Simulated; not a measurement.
# ZnP2: one candidate structure

Where does ZnP2 go from the start given, structure listed in a database for this formula (P4_32_12, No. 96)?

Program: an electronic-structure code. Level of theory: DFT PBE, scalar-relativistic, plane waves, PAW. These are calculated values, not measurements.

### Step 1. The structure to begin with

The structure is tetragonal, space group P4_32_12 (No. 96). The conventional cell has a = 5.053 Å, b = 5.053 Å, c = 18.415 Å, α = 90.00°, β = 90.00°, γ = 90.00°. Zn (site symmetry 1) has 4 P at 2.35 to 2.40 Å as nearest neighbours. P (site symmetry 1) has 2 P at 2.17 to 2.21 Å and 2 Zn at 2.37 to 2.38 Å as nearest neighbours. P (site symmetry 1) is surrounded by 2 P at 2.17 to 2.21 Å and 2 Zn at 2.35 to 2.40 Å.

Structure file:

```
Zn P
1.0
     5.05272    0.00000    0.00000
     0.00000    5.05272    0.00000
     0.00000    0.00000   18.41534
Zn P
8 16
Direct
  0.34500 0.86304 0.44917
  0.65500 0.13696 0.94917
  0.86304 0.34500 0.55083
  0.36304 0.15500 0.69917
  0.63696 0.84500 0.19917
  0.15500 0.36304 0.30083
  0.84500 0.63696 0.80083
  0.13696 0.65500 0.05083
  0.99051 0.01837 0.37596
  0.00949 0.98163 0.87596
  0.01837 0.99051 0.62404
  0.51837 0.50949 0.62596
  0.48163 0.49051 0.12596
  0.50949 0.51837 0.37404
  0.49051 0.48163 0.87404
  0.98163 0.00949 0.12404
  0.80269 0.31927 0.05925
  0.18073 0.30269 0.80925
  0.81927 0.69731 0.30925
  0.30269 0.18073 0.19075
  0.69731 0.81927 0.69075
  0.19731 0.68073 0.55925
  0.31927 0.80269 0.94075
  0.68073 0.19731 0.44075
```

### Step 2. Probe: one point at the start

input.yaml

```yaml
crystal:
  lattice:
    - [5.05271944, 0.0, 0.0]
    - [0.0, 5.05271944, 0.0]
    - [0.0, 0.0, 18.41534157]
  atoms:
    - { symbol: Zn, position: [0.34500034, 0.86303953, 0.44916634] }
    - { symbol: Zn, position: [0.65499966, 0.13696047, 0.94916634] }
    - { symbol: Zn, position: [0.86303953, 0.34500034, 0.55083366] }
    - { symbol: Zn, position: [0.36303953, 0.15499966, 0.69916634] }
    - { symbol: Zn, position: [0.63696047, 0.84500034, 0.19916634] }
    - { symbol: Zn, position: [0.15499966, 0.36303953, 0.30083366] }
    - { symbol: Zn, position: [0.84500034, 0.63696047, 0.80083366] }
    - { symbol: Zn, position: [0.13696047, 0.65499966, 0.05083366] }
    - { symbol: P, position: [0.99050602, 0.01836965, 0.37596085] }
    - { symbol: P, position: [0.00949398, 0.98163035, 0.87596085] }
    - { symbol: P, position: [0.01836965, 0.99050602, 0.62403915] }
    - { symbol: P, position: [0.51836965, 0.50949398, 0.62596085] }
    - { symbol: P, position: [0.48163035, 0.49050602, 0.12596085] }
    - { symbol: P, position: [0.50949398, 0.51836965, 0.37403915] }
    - { symbol: P, position: [0.49050602, 0.48163035, 0.87403915] }
    - { symbol: P, position: [0.98163035, 0.00949398, 0.12403915] }
    - { symbol: P, position: [0.80268802, 0.31926596, 0.05924689] }
    - { symbol: P, position: [0.18073404, 0.30268802, 0.80924689] }
    - { symbol: P, position: [0.81926596, 0.69731198, 0.30924689] }
    - { symbol: P, position: [0.30268802, 0.18073404, 0.19075311] }
    - { symbol: P, position: [0.69731198, 0.81926596, 0.69075311] }
    - { symbol: P, position: [0.19731198, 0.68073404, 0.55924689] }
    - { symbol: P, position: [0.31926596, 0.80268802, 0.94075311] }
    - { symbol: P, position: [0.68073404, 0.19731198, 0.44075311] }
basis:
  ecutwfc: 420
kpoints:
  mp_grid: { grid: [4, 4, 1] }
hamiltonian:
  xc: pbe
scf:
  occupations: { method: gaussian, width: 0.1 }
  lower_state_search: "off"
output:
  forces: true
  stress: true
  eigenvalues: true
```

The run is started by

```bash
> dft run input.yaml --threads 1 --pin off --max-ram 2560MiB --backend cpu --events-out ev --progress --plain --runs-dir out
```

Output (excerpt; [...] marks lines left out):

```text
Warning: RAYON_NUM_THREADS=1 ignored (pool sized by the plan → 1); use --threads N
[...]
Pseudopotentials: kind: paw
Pseudopotential: Zn, paw, valence charge 12, recommended cutoff 420 eV (normal), Zn.paw
Pseudopotential: P, paw, valence charge 5, recommended cutoff 420 eV (normal), P.paw
Functional definition: PBE
[...]
Crystal: 24 atoms, lattice volume = 470.143 Å³
Basis set: ecut = 420 eV, 9185 PW (Γ), exchange–correlation on 72×72×250 points (8 copies of the dense FFT grid, shifted against one another)
Bands: 112, of which v1, the nominal top of the filled ones, is band 88 counted from 1 (87 counted from 0)
Symmetry: 8 space group operations
Space group: P43212 (ITA 96), of the structure as read, at distance tolerance 7.8e-5 Å
k-points: 6 of 16
[...]
SCF iter   1: F=—  HF=-38649.576612 eV  |F-HF|=—  |Δ(HF+E_count)|=         —  Δρ=1.75e-3  dr2=1.65e-2  ethr=1.77e-3  ⟨swp⟩=9.7  Hψ=3708  notcnv=0
[...]
SCF iter   8: F=-38649.574367 eV  HF=-38649.574367 eV  |F-HF|=2.98e-9  |Δ(HF+E_count)|=   7.34e-8  Δρ=1.27e-6  dr2=9.12e-9  ethr=5.68e-11  ⟨swp⟩=11.0  Hψ=2715  notcnv=0
[...]
SCF converged after 8 iterations
Free energy (F): -38649.574367 eV
[...]
E sigma→0 (E₀):  -38649.574367 eV
Fermi energy:    7.196785 eV
[...]
--- Forces (eV/Å), atoms counted from 1 ---
  atom   1  Zn     0.01679979     0.02130127     0.03285277
  atom   2  Zn    -0.01679979    -0.02130127     0.03285277
  atom   3  Zn     0.02130127     0.01679979    -0.03285277
  atom   4  Zn     0.02130127    -0.01679979     0.03285277
  atom   5  Zn    -0.02130127     0.01679979     0.03285277
  atom   6  Zn    -0.01679979     0.02130127    -0.03285277
  atom   7  Zn     0.01679979    -0.02130127    -0.03285277
  atom   8  Zn    -0.02130127    -0.01679979    -0.03285277
[...]
--- Stress (GPa, compression-positive) ---
        2.289604       0.000000       0.000000
        0.000000       2.289604       0.000000
        0.000000       0.000000       2.444828
  P = ⅓ Tr σ = 2.3413 GPa (23.413 kbar)
--- Band table (eV; the first three rows and the last of 6) ---
[...]
```

It took 27 s on 1 thread of Arm Neoverse V2, shared host; peak memory 0.71 GiB.

Read-out: pressure 2.3 GPa, largest force 0.15 eV/Å, gap on this mesh 1.48 eV. The gap decides the next run's mesh: 6×6×2 points and a smearing of 0.02 eV.

### Step 3. Full relaxation

input.yaml: that of step 2 with these lines changed.

```diff
@@ -33,3 +33,3 @@
 kpoints:
-  mp_grid: { grid: [4, 4, 1] }
+  mp_grid: { grid: [6, 6, 2] }
 hamiltonian:
@@ -37,4 +37,3 @@
 scf:
-  occupations: { method: gaussian, width: 0.1 }
-  lower_state_search: "off"
+  occupations: { method: gaussian, width: 0.02 }
 output:
@@ -43 +42,6 @@
   eigenvalues: true
+relax:
+  adjacent_minimum: "off"
+  f_tol: 0.01
+  max_steps: 80
+  cell: { stress_tol: 0.05 }
```

The run is started by

```bash
> dft run input.yaml --threads 1 --pin off --max-ram 2560MiB --backend cpu --events-out ev --progress --plain --runs-dir out
```

Output:

```text
Warning: RAYON_NUM_THREADS=1 ignored (pool sized by the plan → 1); use --threads N
Engine: dft, aarch64-unknown-linux-gnu
Pseudopotentials: kind: paw
Pseudopotential: Zn, paw, valence charge 12, recommended cutoff 420 eV (normal), Zn.paw
Pseudopotential: P, paw, valence charge 5, recommended cutoff 420 eV (normal), P.paw
Functional definition: PBE
  parameter kappa = 0.804
  parameter beta = 0.06672455060314922
  exchange = pbe_x(kappa = kappa, mu = beta*pi^2/3)
  correlation = pbe_c(beta = beta)
Crystal: 24 atoms, lattice volume = 470.143 Å³
Basis set: ecut = 420 eV, 9185 PW (Γ), exchange–correlation on 72×72×250 points (8 copies of the dense FFT grid, shifted against one another)
Bands: 112, of which v1, the nominal top of the filled ones, is band 88 counted from 1 (87 counted from 0)
Symmetry: 8 space group operations
Space group: P43212 (ITA 96), of the structure as read, at distance tolerance 7.8e-5 Å
k-points: 20 of 72
Non-local potential: Zn, projectors of the file, l = 0: 2, l = 1: 2, l = 2: 3, l = 3: 1
Non-local potential: P, projectors of the file, l = 0: 2, l = 1: 2, l = 2: 2
PAW form: soft (Blöchl's): semilocal exchange-correlation on the pseudo side does not see the compensation charge
PAW one-centre angular grid: Zn, 590 points (default); XC on 64 Gauss nodes
PAW one-centre angular grid: P, 110 points (default); XC on 64 Gauss nodes
Initial density: superposition of atomic densities (neutral atoms: chi_scale 0, normalization atom), corrected by the library's trained network
Initial wavefunctions: pseudopotential atomic-orbital guess
Functional: x = pbe(κ = 0.804, μ = 0.2195149727645171), c = pbe(β = 0.06672455060314922)
SCF iter   1: F=—  HF=-38649.604928 eV  |F-HF|=—  |Δ(HF+E_count)|=         —  Δρ=1.76e-3  dr2=1.72e-2  ethr=1.77e-3  ⟨swp⟩=8.8  Hψ=11879  notcnv=0  defer=94
preconditioner: auto → Resta (q_TF=auto, 2.316 Å⁻¹)  ε∞=6.7  [insulator: Δε(μ)=1.457 eV  Ē_g=9.515 eV  σ=0.020 eV  W_gap=1.00  n_scr=92 (ndim 8)  ℏωp=22.7 eV  f_vac=0.022  D(μ)=0.00/eV (n_scr^D=0)  ε∞_Penn≈6.7]
SCF iter   2: F=—  HF=-38649.600379 eV  |F-HF|=—  |Δ(HF+E_count)|=   4.55e-3  Δρ=9.68e-4  dr2=4.80e-3  ethr=9.75e-6  ⟨swp⟩=3.0  Hψ=4585  notcnv=0  defer=338
SCF iter   3: F=—  HF=-38649.600955 eV  |F-HF|=—  |Δ(HF+E_count)|=   5.76e-4  Δρ=3.74e-4  dr2=4.79e-4  ethr=2.73e-6  ⟨swp⟩=2.1  Hψ=3666  notcnv=0  defer=338
SCF iter   4: F=—  HF=-38649.600866 eV  |F-HF|=—  |Δ(HF+E_count)|=   8.86e-5  Δρ=1.47e-4  dr2=9.08e-5  ethr=2.72e-7  ⟨swp⟩=2.0  Hψ=3400  notcnv=0  defer=338
SCF iter   5: F=—  HF=-38649.600843 eV  |F-HF|=—  |Δ(HF+E_count)|=   2.32e-5  Δρ=5.96e-5  dr2=1.97e-5  ethr=5.16e-8  ⟨swp⟩=2.0  Hψ=3393  notcnv=0  defer=338
SCF iter   6: F=—  HF=-38649.600856 eV  |F-HF|=—  |Δ(HF+E_count)|=   1.29e-5  Δρ=1.63e-5  dr2=1.89e-6  ethr=1.12e-8  ⟨swp⟩=2.6  Hψ=4029  notcnv=0  defer=338
SCF iter   7: F=—  HF=-38649.600858 eV  |F-HF|=—  |Δ(HF+E_count)|=   1.59e-6  Δρ=5.27e-6  dr2=1.49e-7  ethr=1.07e-9  ⟨swp⟩=2.0  Hψ=3640  notcnv=0  defer=338
SCF iter   8: F=-38649.600858 eV  HF=-38649.600858 eV  |F-HF|=4.73e-9  |Δ(HF+E_count)|=   9.08e-8  Δρ=1.04e-6  dr2=6.60e-9  ethr=5.68e-11  ⟨swp⟩=13.7  Hψ=12634  notcnv=0
SCF 1 converged in 8 iterations: F = -38649.600858 eV  dr2 = 6.60e-9
relax step   1: F+E_penalty+E_count = -38649.60085788 eV  Δ(F+E_penalty+E_count) = +0.000e0 eV  max|allowed force component| = 1.444e-1 eV/Å  Δτ_max = 0.0000 Å  P = +2.336 GPa  Ω = 470.143 Å³  (8 SCF iters, dr2 threshold 1.00e-7 eV, accepted)
[... 13 lines left out ...]
relax step   2: F+E_penalty+E_count = -38649.68337307 eV  Δ(F+E_penalty+E_count) = -8.252e-2 eV  max|allowed force component| = 4.259e-2 eV/Å  Δτ_max = 0.0028 Å  P = +0.826 GPa  Ω = 478.661 Å³  energy of the carried Pulay correction = -2.689e-3 eV  (6 SCF iters, dr2 threshold 2.40e-6 eV, accepted)
[... 10 lines left out ...]
relax step   3: F+E_penalty+E_count = -38649.69516154 eV  Δ(F+E_penalty+E_count) = -1.179e-2 eV  max|allowed force component| = 8.796e-3 eV/Å  Δτ_max = 0.0028 Å  P = +0.038 GPa  Ω = 483.561 Å³  energy of the carried Pulay correction = -4.215e-3 eV  (5 SCF iters, dr2 threshold 1.81e-6 eV, accepted)
[... 11 lines left out ...]
relax step   4: F+E_penalty+E_count = -38649.69517784 eV  Δ(F+E_penalty+E_count) = -1.630e-5 eV  max|allowed force component| = 3.974e-3 eV/Å  Δτ_max = 0.0008 Å  P = -0.004 GPa  Ω = 483.814 Å³  energy of the carried Pulay correction = -4.293e-3 eV  (6 SCF iters, dr2 threshold 1.47e-8 eV, accepted)
[... 11 lines left out ...]
relax step   5: F+E_penalty+E_count = -38649.69968610 eV  Δ(F+E_penalty+E_count) = -4.508e-3 eV  max|allowed force component| = 3.870e-3 eV/Å  Δτ_max = 0.0000 Å  P = +0.003 GPa  Ω = 483.814 Å³  stress off target by 1.48e-2 GPa  SCF on the basis re-selected at this cell (its energy is not comparable with the rows above)  (7 SCF iters)
basis re-selected at this cell: Δ(F+E_penalty+E_count) = -4.508e-3 eV, ΔP = +0.007 GPa vs the last step (what re-selecting the basis moved, of the pressure what is left beyond the Pulay correction that the steps carried, after the strain that the cell walked since its last selection, with what the two solves' SCF thresholds leave and, on support functions, any second-order correction that the steps lacked; it is no measure of the basis error at this ecutwfc). This SCF's stress stands 1.48e-2 GPa from its target on what of the cell is left free (relax.cell.stress_tol is 5.00e-2 GPa) and its largest allowed force component is 3.87e-3 eV/Å (relax.f_tol is 1.00e-2 eV/Å): within both
SCF converged after 7 iterations
Free energy (F): -38649.699686 eV
Harris-Foulkes:  -38649.699686 eV  (|F-HF|=4.37e-11)
Internal energy: -38649.699686 eV  (E = F + TS)
E sigma→0 (E₀):  -38649.699686 eV
Fermi energy:    6.873576 eV
--- Per-component energies (eV) ---
  E_band       = 57.988446
  E_kinetic    = 2173.190166
  E_local      = -17441.741176  (includes V_loc(G=0)·N_el)
  E_nonlocal   = 5425.958664
  E_hartree    = 7274.018004
  E_xc         = -2085.958350
  E_vxc        = -1393.341732  (∫ρ·V_xc dr)
  E_paw        = -23707.858840  (= ΣΔE_a)
  E_vpaw       = -3254.111267  (= ΣTr[D̂ρ^β])
  E_aug_tail   = -0.002812  (compensation charges beyond the density's cutoff)
  E_ewald      = -10287.305342
  E_smearing   = -0.000000  (= −TS)
  E_closure    = -0.000000  (closes the sum)
  Σ components = -38649.699686   (vs F -38649.699686, Δ=0.00e0)
--- Forces (eV/Å), atoms counted from 1 ---
  atom   1  Zn     0.00251353     0.00104723    -0.00160239
  atom   2  Zn    -0.00251353    -0.00104723    -0.00160239
  atom   3  Zn     0.00104723     0.00251353     0.00160239
  atom   4  Zn     0.00104723    -0.00251353    -0.00160239
  atom   5  Zn    -0.00104723     0.00251353    -0.00160239
  atom   6  Zn    -0.00251353     0.00104723     0.00160239
  atom   7  Zn     0.00251353    -0.00104723     0.00160239
  atom   8  Zn    -0.00104723    -0.00251353     0.00160239
  atom   9  P      0.00274668     0.00056601     0.00032196
  atom  10  P     -0.00274668    -0.00056601     0.00032196
  atom  11  P      0.00056601     0.00274668    -0.00032196
  atom  12  P      0.00056601    -0.00274668     0.00032196
  atom  13  P     -0.00056601     0.00274668     0.00032196
  atom  14  P     -0.00274668     0.00056601    -0.00032196
  atom  15  P      0.00274668    -0.00056601    -0.00032196
  atom  16  P     -0.00056601    -0.00274668    -0.00032196
  atom  17  P      0.00119721    -0.00046850     0.00386953
  atom  18  P      0.00046850     0.00119721     0.00386953
  atom  19  P     -0.00046850    -0.00119721     0.00386953
  atom  20  P      0.00119721     0.00046850    -0.00386953
  atom  21  P     -0.00119721    -0.00046850    -0.00386953
  atom  22  P     -0.00119721     0.00046850     0.00386953
  atom  23  P     -0.00046850     0.00119721    -0.00386953
  atom  24  P      0.00046850    -0.00119721    -0.00386953
  max |Σ_I F_I| component: 7.63e-17 eV/Å
--- Stress (GPa, compression-positive) ---
        0.012335       0.000000       0.000000
        0.000000       0.012335      -0.000000
        0.000000      -0.000000      -0.014781
  P = ⅓ Tr σ = 0.0033 GPa (0.033 kbar)
--- Band table (eV; the first three rows and the last of 20) ---
  k-point 0: bands = ["-7.2871", "-7.1311", "-7.1311", "-6.9421", "-4.7001", "-4.4442", "-4.4442", "-4.2436", "-4.0733", "-4.0103", "-4.0103", "-3.9323", "-1.6298", "-1.5365", "-1.5365", "-1.4528", "-0.5585", "-0.5585", "-0.5514", "-0.5440", "-0.5186", "-0.5177", "-0.4787", "-0.4787", "-0.4540", "-0.4540", "-0.4467", "-0.4451", "-0.4441", "-0.4178", "-0.4178", "-0.3917", "-0.3892", "-0.3867", "-0.3578", "-0.3578", "-0.3254", "-0.3006", "-0.3006", "-0.2360", "-0.2308", "-0.2262", "-0.2262", "-0.2207", "-0.2172", "-0.1645", "-0.1634", "-0.1634", "-0.1452", "-0.1257", "-0.1257", "-0.0857", "0.1683", "0.2735", "0.2735", "0.8355", "0.8466", "0.9186", "0.9186", "1.0399", "1.4328", "1.7375", "1.8478", "1.8478", "1.9201", "2.0921", "2.0921", "2.7726", "3.3431", "3.4898", "3.7090", "3.7090", "3.8657", "4.0114", "4.0114", "4.0617", "4.1992", "4.4921", "4.4921", "4.5076", "4.6244", "4.9622", "4.9622", "5.3741", "5.3741", "5.4393", "5.5735", "6.0241", "7.6065", "7.7748", "8.0073", "8.0073", "8.2212", "8.2704", "8.2704", "8.4247", "8.4828", "8.9840", "8.9840", "9.2310", "9.3338", "9.5289", "9.6722", "9.6722", "9.9932", "9.9932", "10.1518", "10.5840", "10.6038", "10.7489", "10.8637", "10.8637"]
[... 3 lines left out ...]
--- Relaxed structure (4 steps of the walk, 4 accepted, 1 SCFs on fresh bases) ---
  F+E_penalty+E_count = -38649.69968610 eV   max|allowed force component| = 3.870e-3 eV/Å   (the final SCF, on the basis selected at the relaxed cell)
  cell:  # Å, volume = 483.8141 Å³
    - [5.098563751088143, 1.2514753142841107e-34, 0.0]
    - [0.0, 5.098563751088143, 5.013722977850719e-33]
    - [0.0, 1.8273213518160142e-32, 18.611561960450175]
  atoms:
    - { symbol: Zn, position: [0.34551711119610057, 0.862726245551845, 0.44927425416323263] }
    - { symbol: Zn, position: [0.6544828888038993, 0.13727375444815487, 0.9492742541632324] }
    - { symbol: Zn, position: [0.862726245551845, 0.34551711119610057, 0.5507257458367673] }
    - { symbol: Zn, position: [0.3627262455518451, 0.1544828888038994, 0.6992742541632326] }
    - { symbol: Zn, position: [0.6372737544481548, 0.8455171111961004, 0.1992742541632327] }
    - { symbol: Zn, position: [0.1544828888038994, 0.3627262455518451, 0.30072574583676726] }
    - { symbol: Zn, position: [0.8455171111961004, 0.6372737544481548, 0.8007257458367673] }
    - { symbol: Zn, position: [0.13727375444815487, 0.6544828888038993, 0.05072574583676728] }
    - { symbol: P, position: [0.9910419056297743, 0.018089398620645285, 0.3759244519039403] }
    - { symbol: P, position: [0.00895809437022527, 0.9819106013793546, 0.87592445190394] }
    - { symbol: P, position: [0.018089398620645285, 0.9910419056297743, 0.6240755480960597] }
    - { symbol: P, position: [0.5180893986206453, 0.5089580943702252, 0.6259244519039402] }
    - { symbol: P, position: [0.48191060137935465, 0.4910419056297747, 0.12592445190394028] }
    - { symbol: P, position: [0.5089580943702252, 0.5180893986206453, 0.3740755480960596] }
    - { symbol: P, position: [0.4910419056297747, 0.48191060137935465, 0.8740755480960599] }
    - { symbol: P, position: [0.9819106013793546, 0.00895809437022527, 0.12407554809605972] }
    - { symbol: P, position: [0.8031603987337549, 0.3190688648207008, 0.05928452638586573] }
    - { symbol: P, position: [0.18093113517929912, 0.30316039873375517, 0.8092845263858657] }
    - { symbol: P, position: [0.8190688648207008, 0.6968396012662448, 0.3092845263858657] }
    - { symbol: P, position: [0.30316039873375517, 0.18093113517929912, 0.19071547361413424] }
    - { symbol: P, position: [0.6968396012662448, 0.8190688648207008, 0.6907154736141342] }
    - { symbol: P, position: [0.19683960126624478, 0.680931135179299, 0.5592845263858657] }
    - { symbol: P, position: [0.3190688648207008, 0.8031603987337549, 0.940715473614134] }
    - { symbol: P, position: [0.680931135179299, 0.19683960126624478, 0.44071547361413427] }
```

Run time: 11 min. Hardware: 1 thread of Arm Neoverse V2, shared host; peak memory 1.2 GiB.

Step by step:

```csv
step,E - E(step 1) (eV/cell),largest force component (eV/Å),pressure (GPa),volume (Å³)
1,0.0000,0.1444,2.34,470.14
2,-0.0825,0.0426,0.83,478.66
3,-0.0943,0.0088,0.04,483.56
4,-0.0943,0.0040,0.00,483.81
5,-0.0988,0.0039,0.00,483.81
```

Step 1 is the start. Step 5 repeats the geometry before it on a plane-wave basis chosen anew for that cell, so its energy need not be comparable with the rows above.

|  | before | after | change |
| --- | --- | --- | --- |
| a (Å) | 5.053 | 5.099 | +0.9 % |
| b (Å) | 5.053 | 5.099 | +0.9 % |
| c (Å) | 18.415 | 18.612 | +1.1 % |
| volume (Å³/atom) | 19.59 | 20.16 | +2.9 % |
| shortest distance (Å) | 2.166 | 2.187 | +1.0 % |
| space group (0.01 Å) | P4_32_12 | P4_32_12 | same |

Forces and stress were held to the start's 8 operations: a distortion of lower symmetry was not tested.

[end of part 1 of 2]
